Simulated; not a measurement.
# Ti3Se: the effect of Hubbard term

The system is Ti3Se.

```
Se Ti
1.0
     3.19745    0.00000    0.00000
    -1.59872    2.76907    0.00000
     0.00000    0.00000    7.94275
Se Ti
1 3
Direct
  0.00000 0.00000 0.00000
  0.66667 0.33333 0.50000
  0.33333 0.66667 0.77290
  0.33333 0.66667 0.22710
```

The cell comes from a database or a generator and needn't be the stable form of this composition.

Alike in all runs:

```yaml
Program: an electronic-structure code
Task: band structure
Functional: PBE
Potentials_or_basis: built-in PAW
Cutoff: "420 eV (not typed: the program's choice for these potentials)"
k_mesh: 10 × 10 × 4
Occupations: fermi-dirac, width 0.05 eV
Spin: no spin polarisation
Path: "[[\"G\", \"M\", \"K\", \"G\", \"A\", \"L\", \"H\", \"A\"], [\"L\", \"M\"], [\"K\", \"H\"]]"
Points_for_each_segment_of_the_path: 14
Hubbard_projectors: ortho-atomic (the default)
Double_counting: fll (the default)
```

| Hubbard term | pressure (GPa) | largest force (eV/Å) |
| --- | --- | --- |
| none | 0.1 | 0.02 |
| Ti d U = 1 eV | 1.2 | 0.03 |
| Ti d U = 2 eV | 2.4 | 0.04 |
| Ti d U = 3 eV | 3.7 | 0.05 |
| Ti d U = 4 eV | 5.2 | 0.03 |
| Ti d U = 5 eV | ? | ? |
| Ti d U = 6 eV | 16.0 | 0.24 |
| Ti d U = 8 eV | 28.9 | 0.27 |

Question: What does the run with Hubbard term Ti d U = 5 eV give?

Answer: Pressure 7.8 GPa; largest force 0.11 eV/Å.

Worked out: A parabola through the other rows of the pressure, of slope 4.55 GPa per eV there, gives 10.6 GPa, against the run's 7.8. The largest force follows no smooth curve through the other rows.

Caveats: U without spin polarisation on a metal has little footing (some runs); the pressure on the cell as given is tens of GPa (some runs).

Wall time of the runs with 4 atoms in the input: PBE band structure, 11 s; PBE+U band structure (7 runs), 12 to 21 s each. They ran on 2 threads of Intel Xeon Platinum 8375C (Ice Lake). Launch command: `dft run input.yaml --threads 2 --pin off --max-ram 5632MiB --backend cpu --events-out ev --progress --plain --runs-dir out`. This isn't a like-for-like benchmark. The hosts were shared, so the times are rough. The program was a development build.
